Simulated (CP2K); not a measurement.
The system is LiRh.

```
Rh Li
1.0
     2.65230    0.00000    0.00000
    -1.32615    2.29696    0.00000
     0.00000    0.00000    4.32660
Rh Li
1 1
Direct
  0.66667 0.33333 0.00000
  0.00000 0.00000 0.50000
```

The cell comes from a database or a generator and needn't be the stable form of this composition.

Program: CP2K 2026.2. Alike in all runs: task band structure; no spin polarisation; cell as given; k mesh 11 × 11 × 6; smearing fermi-dirac 0.05 eV.

**Question.** Order these runs on this cell by their pressure, lowest first.
A. level r2SCAN; potentials or basis POTENTIAL_UZH Rh GTH-SCAN-q17, Li GTH-SCAN-q3; TZVP-MOLOPT-SCAN-GTH basis; NGRIDS 5; points a segment of the path (NPOINTS) 6; CUTOFF of the grids 675 Ry
B. level PBEsol; potentials or basis POTENTIAL_UZH Rh GTH-PBE-q17, Li GTH-PBE-q3; TZVP-MOLOPT-PBE-GTH basis; NGRIDS 5; points a segment of the path (NPOINTS) 6; CUTOFF of the grids 450 Ry
C. level LDA; potentials or basis GTH_POTENTIALS Rh GTH-PADE-q17, Li GTH-PADE-q3; TZVP-MOLOPT-PBE-GTH basis; NGRIDS 4; points a segment of the path (NPOINTS) 8; CUTOFF of the grids 450 Ry

**Answer.** C (-7.6 GPa), B (-2.1 GPa), A (3.4 GPa).

Caveats: the basis of atomic orbitals isn't converged, which shifts pressures, moduli and gaps; the potentials were made for another functional, which shifts forces and pressure (some runs).

Wall-clock times with 2 atoms in the input: LDA band structure, 2.7 min; PBEsol band structure, 2.8 min; r2SCAN band structure, 7 min. They ran on one thread of Intel Xeon Platinum 8259CL (Skylake/Cascade Lake). Launch command: `OMP_NUM_THREADS=1 cp2k.psmp -i lirh_bands.inp -o lirh_bands.out`. Each time covers all that its run computed. The hosts were shared, so the times are rough.
